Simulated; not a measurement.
**K: pressure against volume**

Aim: scale the cell of K up and down at fixed shape and fractional positions, and get the equilibrium volume and bulk modulus with PAW.

Computed with an electronic-structure code (DFT r²SCAN, scalar-relativistic, unless a step's input says otherwise).

**1. The system as given**

The structure is cubic, space group Fm-3m (No. 225). The conventional cell has a = 6.784 Å, b = 6.784 Å, c = 6.784 Å, α = 90.00°, β = 90.00°, γ = 90.00°.

Coordinates:

```
K
1.0
     0.00000    3.39187    3.39187
     3.39187    0.00000    3.39187
     3.39187    3.39187    0.00000
K
1
Direct
  0.00000 0.00000 0.00000
```

Structure from a Materials Project entry, not relaxed further.

**2. Volume × 0.96, PAW**

input.yaml reads:

```yaml
crystal:
  lattice:
    - [0.0, 3.3460310793, 3.3460310793]
    - [3.3460310793, 0.0, 3.3460310793]
    - [3.3460310793, 3.3460310793, 0.0]
  atoms:
    - { symbol: K, position: [0.0, 0.0, 0.0] }
kpoints:
  mp_grid: { grid: [11, 11, 11] }
scf:
  occupations: { method: fermi_dirac, width: 0.05 }
hamiltonian:
  xc: r2scan
  pseudopotentials: { kind: paw }
output:
  forces: true
  stress: true
  eigenvalues: true
  efg: { contact_densities: true }
```

Launch:

```sh
> dft run input.yaml --threads 1 --pin off --max-ram 2048MiB --backend cpu --events-out ev --progress --plain --runs-dir out
```

Output, cut to the lines that bear on the results:

```text
[...]
Pseudopotentials: kind: paw
Pseudopotential: K, paw, valence charge 9, recommended cutoff 500 eV (meta_gga)
Functional definition: r2SCAN
[...]
Crystal: 1 atoms, lattice volume = 74.924 Å³
Basis set: ecut = 500 eV, 1917 PW (Γ), exchange–correlation on 144×144×144 points (64 copies of the dense FFT grid, shifted against one another)
Bands: 9, of which v1, the nominal top of the filled ones, is band 5 counted from 1 (4 counted from 0)
Symmetry: 48 space group operations
Space group: Fm-3m (ITA 225), of the structure as read, at distance tolerance 4.2e-5 Å
k-points: 56 of 1331
[...]
SCF iter   1: F=—  HF=-1542.479584 eV  |F-HF|=—  |Δ(HF+E_count)|=         —  Δρ=2.21e-3  dr2=1.35e-3  dr2_τ=1.34e-4  ethr=1.77e-3  ⟨swp⟩=5.4  Hψ=3939  notcnv=0
[...]
SCF iter   6: F=-1542.479874 eV  HF=-1542.479874 eV  |F-HF|=1.10e-8  |Δ(HF+E_count)|=   4.95e-8  Δρ=2.77e-6  dr2=9.26e-9  dr2_τ=2.31e-10  ethr=1.11e-9  ⟨swp⟩=5.8  Hψ=2851  notcnv=0
[...]
SCF converged after 6 iterations
Free energy (F): -1542.479874 eV
[...]
E sigma→0 (E₀):  -1542.476548 eV
Entropy (-TS):   -0.006653 eV (-6.653 meV/atom)
Fermi energy:    1.754524 eV
[...]
--- Forces (eV/Å), atoms counted from 1 ---
  atom   1  K      0.00000000    -0.00000000     0.00000000
[...]
--- Stress (GPa, compression-positive) ---
        0.089800       0.000000      -0.000000
        0.000000       0.089800      -0.000000
       -0.000000       0.000000       0.089800
  P = ⅓ Tr σ = 0.0898 GPa (0.898 kbar)
--- Band table (eV; the first three rows and the last of 56) ---
  k-point 0: bands = ["-31.8512", "-14.5248", "-14.5248", "-14.5248", "-0.5444", "6.3764", "6.3764", "6.3764", "7.6911"]
[...]
```

Wall time 3.8 s (1 thread of Intel Xeon Platinum 8488C (Sapphire Rapids), shared host).

Read from it: pressure 0.09 GPa; no gap.

**3. Volume × 0.98, PAW**

input.yaml, as its differences from that of step 2:

```diff
@@ -2,5 +2,5 @@
   lattice:
-    - [0.0, 3.3460310793, 3.3460310793]
-    - [3.3460310793, 0.0, 3.3460310793]
-    - [3.3460310793, 3.3460310793, 0.0]
+    - [0.0, 3.369107885, 3.369107885]
+    - [3.369107885, 0.0, 3.369107885]
+    - [3.369107885, 3.369107885, 0.0]
   atoms:
```

Launch:

```sh
> dft run input.yaml --threads 1 --pin off --max-ram 2048MiB --backend cpu --events-out ev --progress --plain --runs-dir out
```

Output, cut to the lines that bear on the results:

```text
[...]
[... 3 set-up lines as earlier in the session ...]
[...]
Crystal: 1 atoms, lattice volume = 76.485 Å³
Basis set: ecut = 500 eV, 1917 PW (Γ), exchange–correlation on 144×144×144 points (64 copies of the dense FFT grid, shifted against one another)
Bands: 9, of which v1, the nominal top of the filled ones, is band 5 counted from 1 (4 counted from 0)
[... 2 set-up lines as earlier in the session ...]
k-points: 56 of 1331
[...]
SCF iter   1: F=—  HF=-1542.480266 eV  |F-HF|=—  |Δ(HF+E_count)|=         —  Δρ=2.20e-3  dr2=1.40e-3  dr2_τ=1.32e-4  ethr=1.77e-3  ⟨swp⟩=5.4  Hψ=3951  notcnv=0
[...]
SCF iter   6: F=-1542.480380 eV  HF=-1542.480380 eV  |F-HF|=1.47e-8  |Δ(HF+E_count)|=   1.30e-8  Δρ=2.95e-6  dr2=1.12e-8  dr2_τ=2.18e-10  ethr=1.11e-9  ⟨swp⟩=6.0  Hψ=2920  notcnv=0
[...]
SCF converged after 6 iterations
Free energy (F): -1542.480380 eV
[...]
E sigma→0 (E₀):  -1542.477026 eV
Entropy (-TS):   -0.006707 eV (-6.707 meV/atom)
Fermi energy:    1.672545 eV
[...]
--- Forces (eV/Å), atoms counted from 1 ---
  atom   1  K      0.00000000    -0.00000000     0.00000000
[...]
--- Stress (GPa, compression-positive) ---
        0.015146      -0.000000      -0.000000
       -0.000000       0.015146      -0.000000
        0.000000       0.000000       0.015146
  P = ⅓ Tr σ = 0.0151 GPa (0.151 kbar)
--- Band table (eV; the first three rows and the last of 56) ---
  k-point 0: bands = ["-31.9466", "-14.6215", "-14.6215", "-14.6215", "-0.5971", "6.2743", "6.2743", "6.2743", "7.5752"]
[...]
```

Wall time 3.8 s (1 thread of Intel Xeon Platinum 8488C (Sapphire Rapids), shared host).

This run gives: pressure 0.02 GPa; no gap.

**4. Volume × 1.02, PAW**

input.yaml, as its differences from that of step 3:

```diff
@@ -2,5 +2,5 @@
   lattice:
-    - [0.0, 3.369107885, 3.369107885]
-    - [3.369107885, 0.0, 3.369107885]
-    - [3.369107885, 3.369107885, 0.0]
+    - [0.0, 3.4143362065, 3.4143362065]
+    - [3.4143362065, 0.0, 3.4143362065]
+    - [3.4143362065, 3.4143362065, 0.0]
   atoms:
@@ -19 +19,5 @@
   efg: { contact_densities: true }
+  write_density: true
+  write_potential: true
+  elf: true
+  volumetric_format: npy
```

Launch:

```sh
> dft run input.yaml --threads 1 --pin off --max-ram 2048MiB --backend cpu --events-out ev --progress --plain --runs-dir out
```

Output, cut to the lines that bear on the results:

```text
[...]
[... 3 set-up lines as earlier in the session ...]
[...]
Crystal: 1 atoms, lattice volume = 79.607 Å³
Basis set: ecut = 500 eV, 2085 PW (Γ), exchange–correlation on 144×144×144 points (64 copies of the dense FFT grid, shifted against one another)
Bands: 9, of which v1, the nominal top of the filled ones, is band 5 counted from 1 (4 counted from 0)
[... 1 set-up line as earlier in the session ...]
Space group: Fm-3m (ITA 225), of the structure as read, at distance tolerance 4.3e-5 Å
k-points: 56 of 1331
[...]
SCF iter   1: F=—  HF=-1542.479496 eV  |F-HF|=—  |Δ(HF+E_count)|=         —  Δρ=2.16e-3  dr2=1.46e-3  dr2_τ=1.28e-4  ethr=1.77e-3  ⟨swp⟩=5.4  Hψ=3919  notcnv=0
[...]
SCF iter   6: F=-1542.479372 eV  HF=-1542.479372 eV  |F-HF|=3.90e-8  |Δ(HF+E_count)|=   3.80e-7  Δρ=3.80e-6  dr2=2.12e-8  dr2_τ=3.70e-10  ethr=1.11e-9  ⟨swp⟩=10.2  Hψ=3962  notcnv=0
[...]
SCF converged after 6 iterations
Free energy (F): -1542.479372 eV
[...]
E sigma→0 (E₀):  -1542.475965 eV
Entropy (-TS):   -0.006814 eV (-6.814 meV/atom)
Fermi energy:    1.518967 eV
[...]
--- Forces (eV/Å), atoms counted from 1 ---
  atom   1  K      0.00000000    -0.00000000    -0.00000000
[...]
--- Stress (GPa, compression-positive) ---
       -0.114501      -0.000000       0.000000
       -0.000000      -0.114501       0.000000
       -0.000000       0.000000      -0.114501
  P = ⅓ Tr σ = -0.1145 GPa (-1.145 kbar)
--- Band table (eV; the first three rows and the last of 56) ---
  k-point 0: bands = ["-32.1283", "-14.8051", "-14.8051", "-14.8051", "-0.6949", "6.0803", "6.0803", "6.0803", "7.3549"]
[...]
```

It took 4.8 s on 1 thread of Intel Xeon Platinum 8488C (Sapphire Rapids), shared host.

This run gives: pressure -0.11 GPa; no gap.

**5. Volume × 1.04, PAW**

input.yaml reads:

```yaml
crystal:
  lattice:
    - [0.0, 3.4365078421, 3.4365078421]
    - [3.4365078421, 0.0, 3.4365078421]
    - [3.4365078421, 3.4365078421, 0.0]
  atoms:
    - { symbol: K, position: [0.0, 0.0, 0.0] }
kpoints:
  mp_grid: { grid: [11, 11, 11] }
scf:
  occupations: { method: fermi_dirac, width: 0.05 }
hamiltonian:
  xc: r2scan
  pseudopotentials: { kind: paw }
output:
  forces: true
  stress: true
  eigenvalues: true
  efg: { contact_densities: true }
```

Launch:

```sh
> dft run input.yaml --threads 1 --pin off --max-ram 2048MiB --backend cpu --events-out ev --progress --plain --runs-dir out
```

Output, cut to the lines that bear on the results:

```text
[...]
[... 3 set-up lines as earlier in the session ...]
[...]
Crystal: 1 atoms, lattice volume = 81.167 Å³
Basis set: ecut = 500 eV, 2085 PW (Γ), exchange–correlation on 144×144×144 points (64 copies of the dense FFT grid, shifted against one another)
Bands: 9, of which v1, the nominal top of the filled ones, is band 5 counted from 1 (4 counted from 0)
[... 2 set-up lines as earlier in the session ...]
k-points: 56 of 1331
[...]
SCF iter   1: F=—  HF=-1542.478165 eV  |F-HF|=—  |Δ(HF+E_count)|=         —  Δρ=2.14e-3  dr2=1.49e-3  dr2_τ=1.27e-4  ethr=1.77e-3  ⟨swp⟩=5.4  Hψ=3926  notcnv=0
[...]
SCF iter   6: F=-1542.477979 eV  HF=-1542.477979 eV  |F-HF|=4.34e-8  |Δ(HF+E_count)|=   8.30e-7  Δρ=4.33e-6  dr2=2.76e-8  dr2_τ=7.52e-10  ethr=1.11e-9  ⟨swp⟩=6.5  Hψ=3043  notcnv=0
[...]
SCF converged after 6 iterations
Free energy (F): -1542.477979 eV
[...]
E sigma→0 (E₀):  -1542.474545 eV
Entropy (-TS):   -0.006868 eV (-6.868 meV/atom)
Fermi energy:    1.446953 eV
[...]
--- Forces (eV/Å), atoms counted from 1 ---
  atom   1  K      0.00000000    -0.00000000     0.00000000
[...]
--- Stress (GPa, compression-positive) ---
       -0.170714       0.000000      -0.000000
        0.000000      -0.170714       0.000000
        0.000000       0.000000      -0.170714
  P = ⅓ Tr σ = -0.1707 GPa (-1.707 kbar)
--- Band table (eV; the first three rows and the last of 56) ---
  k-point 0: bands = ["-32.2147", "-14.8924", "-14.8924", "-14.8924", "-0.7403", "5.9880", "5.9880", "5.9880", "7.2501"]
[...]
```

It took 3.9 s on 1 thread of Intel Xeon Platinum 8488C (Sapphire Rapids), shared host.

This run gives: pressure -0.17 GPa; no gap.

**6. All volumes together**

The rows at scale 1 come from earlier runs of the unscaled cell with the same settings.

| method | volume (Å³/atom) | F above the lowest (meV/atom) | pressure (GPa) |
| --- | --- | --- | --- |
| PAW | 74.924 | 0.5 | 0.09 |
| PAW | 76.485 | 0.0 | 0.02 |
| PAW | 78.046 | 0.2 | -0.05 |
| PAW | 79.607 | 1.0 | -0.11 |
| PAW | 81.167 | 2.4 | -0.17 |

**7. Results**

| quantity | value |
| --- | --- |
| equilibrium volume (PAW) | 76.820 Å³/atom |
| bulk modulus (PAW) | 3.4 GPa |
| its pressure derivative (PAW) | 3.7 |

In words: A third-order Birch-Murnaghan fit to the PAW pressures puts zero pressure at 76.82 Å³/atom, -1.6 % from the given cell, with a bulk modulus of 3.4 GPa. No thermal or zero-point expansion is included.
